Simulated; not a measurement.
# S on Ag (Silver) (100), part 2 of 4

Aim: for Ag (Silver), prepare the clean (100) slab, then compare the adsorption sites of S.

DFT PBE+D3(BJ), scalar-relativistic, plane waves, PAW.

### 4 Start: S, top (Ag)

input.yaml reads:

```yaml
crystal:
  lattice:
    - [5.760625919, 0.0, 0.0]
    - [0.0, 5.760625919, 0.0]
    - [0.0, 0.0, 25.1100664768]
  atoms:
    - { symbol: Ag, position: [0.25, 0.25, 0.3385096574] }
    - { symbol: Ag, position: [0.25, 0.75, 0.3385096574] }
    - { symbol: Ag, position: [0.75, 0.25, 0.3385096574] }
    - { symbol: Ag, position: [0.75, 0.75, 0.3385096574] }
    - { symbol: Ag, position: [0.5, 0.5, 0.4196201087] }
    - { symbol: Ag, position: [0.5, 0.0, 0.4196201087] }
    - { symbol: Ag, position: [0.0, 0.5, 0.4196201087] }
    - { symbol: Ag, position: [0.0, 0.0, 0.4196201087] }
    - { symbol: Ag, position: [0.75, 0.75, 0.501638254] }
    - { symbol: Ag, position: [0.75, 0.25, 0.501638254] }
    - { symbol: Ag, position: [0.25, 0.75, 0.501638254] }
    - { symbol: Ag, position: [0.25, 0.25, 0.501638254] }
    - { symbol: Ag, position: [0.0, 0.0, 0.5828951922] }
    - { symbol: Ag, position: [0.0, 0.5, 0.5828951922] }
    - { symbol: Ag, position: [0.5, 0.0, 0.5828951922] }
    - { symbol: Ag, position: [0.5, 0.5, 0.5828951922] }
    - { symbol: S, position: [0.0, 0.0, 0.6824568561] }
basis:
  ecutwfc: 420
kpoints:
  mp_grid: { grid: [5, 5, 1] }
hamiltonian:
  xc: pbe
  dispersion: d3bj
scf:
  occupations: { method: gaussian, width: 0.1 }
output:
  forces: true
  eigenvalues: true
  write_density: true
  write_potential: true
  elf: true
  volumetric_format: npy
relax:
  adjacent_minimum: "off"
  f_tol: 0.03
  max_steps: 70
  constraints: [{ sites: [0, 1, 2, 3, 4, 5, 6, 7] }]
efield:
  axis: 3
  dipole_correction: true
```

Command:

```console
$ dft run input.yaml --threads 4 --pin off --max-ram 10240MiB --backend cpu --events-out ev --progress --plain --runs-dir out
```

What it wrote:

```text
Warning: RAYON_NUM_THREADS=4 ignored (pool sized by the plan → 4); use --threads N
Engine: dft, x86_64-unknown-linux-gnu
Pseudopotentials: kind: paw
Pseudopotential: Ag, paw, valence charge 19, recommended cutoff 420 eV (normal), Ag.paw
Pseudopotential: S, paw, valence charge 6, recommended cutoff 420 eV (normal), S.paw
Functional definition: PBE
  parameter kappa = 0.804
  parameter beta = 0.06672455060314922
  exchange = pbe_x(kappa = kappa, mu = beta*pi^2/3)
  correlation = pbe_c(beta = beta)
Crystal: 17 atoms, lattice volume = 833.273 Å³
Basis set: ecut = 420 eV, 16335 PW (Γ), exchange–correlation on 80×80×360 points (8 copies of the dense FFT grid, shifted against one another)
Bands: 186, of which v1, the nominal top of the filled ones, is band 155 counted from 1 (154 counted from 0)
Symmetry: 8 space group operations
Space group: P4mm (ITA 99), of the structure as read, at distance tolerance 9.4e-5 Å
k-points: 6 of 25
Non-local potential: Ag, projectors of the file, l = 0: 3, l = 1: 2, l = 2: 2, l = 3: 1
Non-local potential: S, projectors of the file, l = 0: 2, l = 1: 2, l = 2: 2
PAW form: soft (Blöchl's): semilocal exchange-correlation on the pseudo side does not see the compensation charge
PAW one-centre angular grid: Ag, 590 points (default); XC on 64 Gauss nodes
PAW one-centre angular grid: S, 110 points (default); XC on 64 Gauss nodes
Initial density: superposition of atomic densities (neutral atoms: chi_scale 0, normalization atom), corrected by the library's trained network
Initial wavefunctions: pseudopotential atomic-orbital guess
Functional: x = pbe(κ = 0.804, μ = 0.2195149727645171), c = pbe(β = 0.06672455060314922)
SCF iter   1: F=—  HF=-122353.426226 eV  |F-HF|=—  |Δ(HF+E_count)|=         —  Δρ=1.60e-3  dr2=3.90e-2  ethr=1.77e-3  p=-0.372 e·Å  D=-8.07e-2 V/Å  ΔV_dip=2.03 eV  dr2_dipole=4.21e-3  V_vac-E_F(+/−)=6.19/4.16 eV  ⟨swp⟩=7.8  Hψ=4700  notcnv=0  defer=59
efield: sawtooth ramp at fractional position 0.9605 (placed from the atoms, in the widest stretch of the axis that holds none; the zero of the levels goes with the place), width 0.1000; the density the first Hamiltonian is built on has a dipole p = -0.372 e·Å; the dipole correction subtracts the counter field D = -8.07e-2 V/Å, which shifts the + side's vacuum level by +2.03 eV against the − side's; the planar-averaged density in the ramp window peaks in size at 7.1e-6 e/Å³
preconditioner: auto → LDOS  [insulator: Δε(μ)=0.132 eV  Ē_g=8.998 eV  σ=0.100 eV  W_gap=0.58  n_scr=166 (ndim 8)  ℏωp=17.4 eV  f_vac=0.594  D(μ)=6.81/eV (n_scr^D=28)  ε∞_Penn≈4.7  β→1.0]
SCF iter   2: F=—  HF=-122353.455035 eV  |F-HF|=—  |Δ(HF+E_count)|=   2.88e-2  Δρ=1.35e-3  dr2=1.65e-2  ethr=1.26e-5  p=-0.389 e·Å  D=-8.45e-2 V/Å  ΔV_dip=2.12 eV  dr2_dipole=1.48e-5  V_vac-E_F(+/−)=6.34/4.22 eV  ⟨swp⟩=3.0  Hψ=2754  notcnv=0  defer=100
SCF iter   3: F=—  HF=-122353.451616 eV  |F-HF|=—  |Δ(HF+E_count)|=   3.42e-3  Δρ=6.25e-4  dr2=4.32e-3  ethr=5.33e-6  p=-0.390 e·Å  D=-8.47e-2 V/Å  ΔV_dip=2.13 eV  dr2_dipole=4.48e-4  V_vac-E_F(+/−)=6.34/4.21 eV  ⟨swp⟩=2.3  Hψ=1789  notcnv=0  defer=100
SCF iter   4: F=—  HF=-122353.451002 eV  |F-HF|=—  |Δ(HF+E_count)|=   6.14e-4  Δρ=1.57e-4  dr2=7.34e-4  ethr=1.39e-6  p=-0.394 e·Å  D=-8.55e-2 V/Å  ΔV_dip=2.15 eV  dr2_dipole=1.78e-4  V_vac-E_F(+/−)=6.36/4.21 eV  ⟨swp⟩=2.0  Hψ=1523  notcnv=0  defer=100
SCF iter   5: F=—  HF=-122353.450982 eV  |F-HF|=—  |Δ(HF+E_count)|=   2.00e-5  Δρ=8.96e-5  dr2=7.83e-5  ethr=2.37e-7  p=-0.395 e·Å  D=-8.59e-2 V/Å  ΔV_dip=2.16 eV  dr2_dipole=3.08e-6  V_vac-E_F(+/−)=6.37/4.22 eV  ⟨swp⟩=2.0  Hψ=1522  notcnv=0  defer=100
SCF iter   6: F=-122353.450970 eV  HF=-122353.450972 eV  |F-HF|=1.76e-6  |Δ(HF+E_count)|=   1.07e-5  Δρ=2.14e-5  dr2=5.22e-6  ethr=7.26e-9  p=-0.396 e·Å  D=-8.60e-2 V/Å  ΔV_dip=2.16 eV  dr2_dipole=9.52e-8  V_vac-E_F(+/−)=6.37/4.21 eV  ⟨swp⟩=26.8  Hψ=12845  notcnv=0
SCF 1 converged in 6 iterations: F = -122353.450970 eV  dr2 = 5.22e-6
relax step   1: F+E_penalty+E_count = -122353.45096981 eV  Δ(F+E_penalty+E_count) = +0.000e0 eV  max|allowed force component| = 2.025e0 eV/Å  Δτ_max = 0.0000 Å  (6 SCF iters, dr2 threshold 2.25e-5 eV, accepted)
[... 12 lines left out ...]
relax step   2: F+E_penalty+E_count = -122353.78526366 eV  Δ(F+E_penalty+E_count) = -3.343e-1 eV  max|allowed force component| = 8.353e-1 eV/Å  Δτ_max = 0.1946 Å  (6 SCF iters, dr2 threshold 1.00e-4 eV, accepted)
[... 9 lines left out ...]
relax step   3: F+E_penalty+E_count = -122353.87982605 eV  Δ(F+E_penalty+E_count) = -9.456e-2 eV  max|allowed force component| = 3.579e-1 eV/Å  Δτ_max = 0.1998 Å  (6 SCF iters, dr2 threshold 4.36e-5 eV, accepted)
[... 9 lines left out ...]
relax step   4: F+E_penalty+E_count = -122353.89503995 eV  Δ(F+E_penalty+E_count) = -1.521e-2 eV  max|allowed force component| = 1.039e-1 eV/Å  Δτ_max = 0.0718 Å  (6 SCF iters, dr2 threshold 2.18e-5 eV, accepted)
[... 9 lines left out ...]
relax step   5: F+E_penalty+E_count = -122353.89671098 eV  Δ(F+E_penalty+E_count) = -1.671e-3 eV  max|allowed force component| = 1.121e-2 eV/Å  Δτ_max = 0.0316 Å  (6 SCF iters, dr2 threshold 9.11e-7 eV, accepted)
[... 7 lines left out ...]
relax step   6: F+E_penalty+E_count = -122353.89671105 eV  Δ(F+E_penalty+E_count) = -6.308e-8 eV  max|allowed force component| = 1.123e-2 eV/Å  Δτ_max = 0.0000 Å  (3 SCF iters, accepted)
WARN: The output density's exchange-correlation potential varies sharply where the density is thin. Do not read a vacuum level from v_tot or v_xc, or from such a field of the output density. On a cell that repeats whose density bears no net charge and no dipole along the vacuum's axis use v_es (v_loc + v_h of the components); under efield.dipole_correction with no amplitude use v_es + v_field, which holds any external_charges[].barrier, or the levels of the report's work_function block, which leave it out; under a non-zero efield.amplitude the vacuum is tilted and has no level; on a cell that repeats and bears such a dipole with no correction it is tilted too, and efield.dipole_correction with no amplitude gives each side of its ramp a level where efield: is served; in a cell that repeats whose density bears a net charge (total_charge, or a fill off its count) it is curved and has none; of a slab under crystal.periodic whose density bears no net charge use v_es, which has a level on each side, short of where the two are joined; of another it falls or rises all the way out and has none; of a slab beside external_charges read slab_vacuum_level instead, which it has where they leave it neutral. The grid or the basis barely resolves most such structure, and the values can differ between equally converged runs; as a rule a tighter scf.convergence.dr2_threshold does not remove it. Where the density itself ripples (under the LDA too) a higher basis.ecutwfc lessens it. The files hold the spikes' plane waves up to the density's cutoff. Files: v_tot_of_output_density and the like, and their columns of v_z.tsv (output.write_potential); v_xc_of_output_density and the like, and their columns of v_comp_z.tsv (output.write_potential_components). Measured: with its Gaussian average of σ = 0.25 Å subtracted twice, the exchange-correlation potential is over 0.1 eV at 100 of the grid points where the equally averaged density (valence and model cores) is under 1e-3 e/Å³, and 0.220 eV at the most among them, at an averaged density of 8.6e-4 e/Å³. The input density's (outcome.potential() and, of a run that writes arrays, v_tot and v_xc) is over 0.1 eV, so measured, at 96 points of its own thin density, 0.219 eV at the most. See output.write_potential in the manual, Limitations
SCF converged after 3 iterations
Free energy (F): -122353.896711 eV
Harris-Foulkes:  -122353.896711 eV  (|F-HF|=1.67e-9)
Internal energy: -122353.868826 eV  (E = F + TS)
E sigma→0 (E₀):  -122353.882769 eV
Entropy (-TS):   -0.027885 eV (-1.640 meV/atom)
Fermi energy:    2.527796 eV
Dipole field:    D = -0.066020 V/Å  (p = -0.304020 e·Å, saw-weighted, corrected)
Work function:   Φ+ = 5.8733 eV   Φ− = 4.2155 eV
Levels:          The Fermi level and band energies are counted from a zero that moves with the ramp; work functions are not
--- Per-component energies (eV) ---
  E_band       = -8223.095007
  E_kinetic    = 8540.958361
  E_local      = -526362.039600  (includes V_loc(G=0)·N_el)
  E_nonlocal   = 1313.159211
  E_hartree    = 259370.763900
  E_xc         = -3047.782784
  E_vxc        = -3835.507519  (∫ρ·V_xc dr)
  E_paw        = -63037.434049  (= ΣΔE_a)
  E_vpaw       = -6597.739558  (= ΣTr[D̂ρ^β])
  E_aug_tail   = 0.005117  (compensation charges beyond the density's cutoff)
  E_efield     = 0.010036  (sawtooth field / dipole correction)
  E_vefield    = -23.447868  (∫n·V_field dr)
  E_ewald      = 200875.669772
  E_disp       = -7.178789  (pairwise vdW)
  E_smearing   = -0.027885  (= −TS)
  E_closure    = -0.000000  (closes the sum)
  Σ components = -122353.896711   (vs F -122353.896711, Δ=0.00e0)
--- Forces (eV/Å), atoms counted from 1 ---
  atom   1  Ag     0.01310367     0.01310367    -0.00050529
  atom   2  Ag     0.01310367    -0.01310367    -0.00050529
  atom   3  Ag    -0.01310367     0.01310367    -0.00050529
  atom   4  Ag    -0.01310367    -0.01310367    -0.00050529
  atom   5  Ag    -0.00000000     0.00000000    -0.11861177
  atom   6  Ag    -0.00000000     0.00000000    -0.00470111
  atom   7  Ag    -0.00000000     0.00000000    -0.00470111
  atom   8  Ag    -0.00000000     0.00000000     0.11653883
  atom   9  Ag    -0.00086245    -0.00086245     0.00764081
  atom  10  Ag    -0.00086245     0.00086245     0.00764081
  atom  11  Ag     0.00086245    -0.00086245     0.00764081
  atom  12  Ag     0.00086245     0.00086245     0.00764081
  atom  13  Ag     0.00000000     0.00000000    -0.00163005
  atom  14  Ag     0.00000000     0.00000000    -0.00246764
  atom  15  Ag    -0.00000000     0.00000000    -0.00246764
  atom  16  Ag     0.00000000     0.00000000     0.00073994
  atom  17  S     -0.00000000     0.00000000    -0.01122818
  max |Σ_I F_I| component: 1.33e-5 eV/Å
--- Band table (eV; the first three rows and the last of 6) ---
  k-point 0: bands = ["-89.5276", "-89.4535", "-89.4462", "-89.4454", "-89.4390", "-89.3964", "-89.3910", "-89.3910", "-89.3850", "-89.1761", "-89.1702", "-89.1702", "-89.1642", "-89.1192", "-88.9549", "-88.9548", "-53.1026", "-52.9917", "-52.9917", "-52.9803", "-52.9803", "-52.9648", "-52.9648", "-52.9588", "-52.9550", "-52.9550", "-52.9174", "-52.8969", "-52.8969", "-52.8913", "-52.8911", "-52.8911", "-52.8882", "-52.8793", "-52.8793", "-52.8670", "-52.8612", "-52.8595", "-52.8595", "-52.8246", "-52.8225", "-52.8225", "-52.8159", "-52.7084", "-52.7068", "-52.7026", "-52.7026", "-52.6461", "-52.6409", "-52.6409", "-52.6369", "-52.6334", "-52.6334", "-52.6227", "-52.6227", "-52.6178", "-52.6159", "-52.5816", "-52.4741", "-52.4741", "-52.4364", "-52.4364", "-52.4182", "-52.4182", "-8.9040", "-4.7316", "-3.7884", "-3.6599", "-3.6188", "-3.6035", "-3.6035", "-3.5941", "-3.5818", "-3.5687", "-3.4766", "-3.4766", "-3.3799", "-3.1345", "-3.1206", "-2.9844", "-2.9287", "-2.9126", "-2.9126", "-2.8756", "-2.7848", "-2.7050", "-2.7050", "-2.6151", "-2.3958", "-2.3641", "-2.3374", "-2.3336", "-2.3336", "-2.3025", "-2.2480", "-2.2480", "-2.1339", "-2.1248", "-2.0531", "-2.0531", "-2.0377", "-2.0048", "-2.0048", "-1.7945", "-1.7434", "-1.7434", "-1.6746", "-1.5460", "-1.5460", "-1.4810", "-1.4810", "-1.4211", "-1.4052", "-1.4050", "-1.4050", "-1.3435", "-1.3366", "-1.1210", "-1.0829", "-0.9565", "-0.9221", "-0.9221", "-0.8583", "-0.8316", "-0.7861", "-0.7835", "-0.7835", "-0.7811", "-0.6607", "-0.6607", "-0.6063", "-0.6063", "-0.5911", "-0.5880", "-0.5671", "-0.5271", "-0.5228", "-0.5228", "-0.5072", "-0.4719", "-0.4049", "-0.3559", "-0.3559", "-0.2202", "-0.1536", "-0.1319", "0.0036", "0.0170", "1.4628", "1.4628", "1.7982", "2.0143", "2.1162", "2.1162", "2.2623", "2.6618", "2.6862", "2.9511", "3.4578", "3.4578", "4.1763", "5.0651", "5.0651", "5.3528", "5.4622", "5.4622", "6.7067", "7.0493", "7.0493", "7.1009", "7.9442", "8.0208", "8.2082", "8.2082", "8.2727", "8.7923", "9.0779", "9.4100", "9.4100", "9.4546", "9.4671", "9.6967", "9.9456", "9.9704", "10.1499", "10.4553"]
[... 3 lines left out ...]
--- Relaxed structure (6 steps of the walk, 6 accepted, 0 SCFs on fresh bases) ---
  F+E_penalty+E_count = -122353.89671105 eV   max|allowed force component| = 1.123e-2 eV/Å
  atoms:
    - { symbol: Ag, position: [0.25, 0.25, 0.3385096574] }
    - { symbol: Ag, position: [0.25, 0.7500000000000001, 0.3385096574] }
    - { symbol: Ag, position: [0.7500000000000001, 0.25, 0.3385096574] }
    - { symbol: Ag, position: [0.7500000000000001, 0.7500000000000001, 0.3385096574] }
    - { symbol: Ag, position: [0.5, 0.5, 0.41962010869999994] }
    - { symbol: Ag, position: [0.5, 0.0, 0.41962010869999994] }
    - { symbol: Ag, position: [0.0, 0.5, 0.41962010869999994] }
    - { symbol: Ag, position: [0.0, 0.0, 0.41962010869999994] }
    - { symbol: Ag, position: [0.7469844047500175, 0.7469844047500175, 0.5011361120509754] }
    - { symbol: Ag, position: [0.7469844047500175, 0.2530155952499826, 0.5011361120509754] }
    - { symbol: Ag, position: [0.2530155952499826, 0.7469844047500175, 0.5011361120509754] }
    - { symbol: Ag, position: [0.2530155952499826, 0.2530155952499826, 0.5011361120509754] }
    - { symbol: Ag, position: [1.4626784702167982e-35, 0.0, 0.5751381187555779] }
    - { symbol: Ag, position: [-1.1701427761734386e-34, 0.5, 0.5895401130899633] }
    - { symbol: Ag, position: [0.5, 0.0, 0.5895401130899633] }
    - { symbol: Ag, position: [0.5, 0.5, 0.5825490202066353] }
    - { symbol: S, position: [-9.220098214045174e-35, 0.0, 0.665117225057849] }
```

Wall time 3.5 min (4 threads of Intel Xeon at 2.70GHz, shared host); peak memory 3.1 GiB.

Step by step:

```csv
step,energy from step 1 (eV/cell),largest force component (eV/Å)
1,0.0000,2.0251
2,-0.3343,0.8353
3,-0.4289,0.3579
4,-0.4441,0.1039
5,-0.4457,0.0112
6,-0.4457,0.0112
```

Step 1 is the start.

Read from this run: work function 5.87 eV (top face), 4.22 eV (bottom face); dipole along +c -0.304 e·Å per cell.

Density in a lattice plane of the grid's cell (edges 5.76 and 25.11 Å, at 0.000 of the third edge), which holds Ag and S.

Ten even steps from ' ' (0.00 e/Å³) to '@' (15.63 e/Å³):
```
            
            
            
            
            
            
            
--    @@    
--          
            
..    ..    
++    ++    
            
            
            
            
            
            
            
            
```
Columns run along the first of these edges and rows up along the second, over one cell in 6 and 20 even steps from the bottom left corner. Atoms in the plane (fractional): Ag at (0.50, 0.42), Ag at (0.00, 0.42), Ag at (0.00, 0.58), Ag at (0.50, 0.59), S at (1.00, 0.67).

ELF in the same plane.

Ten even steps from '0' (0.00) to '9' (0.88):
```
000000
000000
000000
000000
100000
981018
391119
522822
522322
211111
522422
722722
221112
111111
000000
000000
000000
000000
000000
000000
```
Columns run along the first of these edges and rows up along the second, over one cell in 6 and 20 even steps from the bottom left corner. Atoms in the plane (fractional): Ag at (0.50, 0.42), Ag at (0.00, 0.42), Ag at (0.00, 0.58), Ag at (0.50, 0.59), S at (1.00, 0.67).

Both are smooth fields of the valence electrons: close to the nuclei they are not physical.

Outside the cores ELF peaks at 0.89 beside S, off the lines to its neighbours, 0.8 Å from S; 0.79 in the shell around S, 0.8 Å from S.

(Part 2 of 4 ends here.)
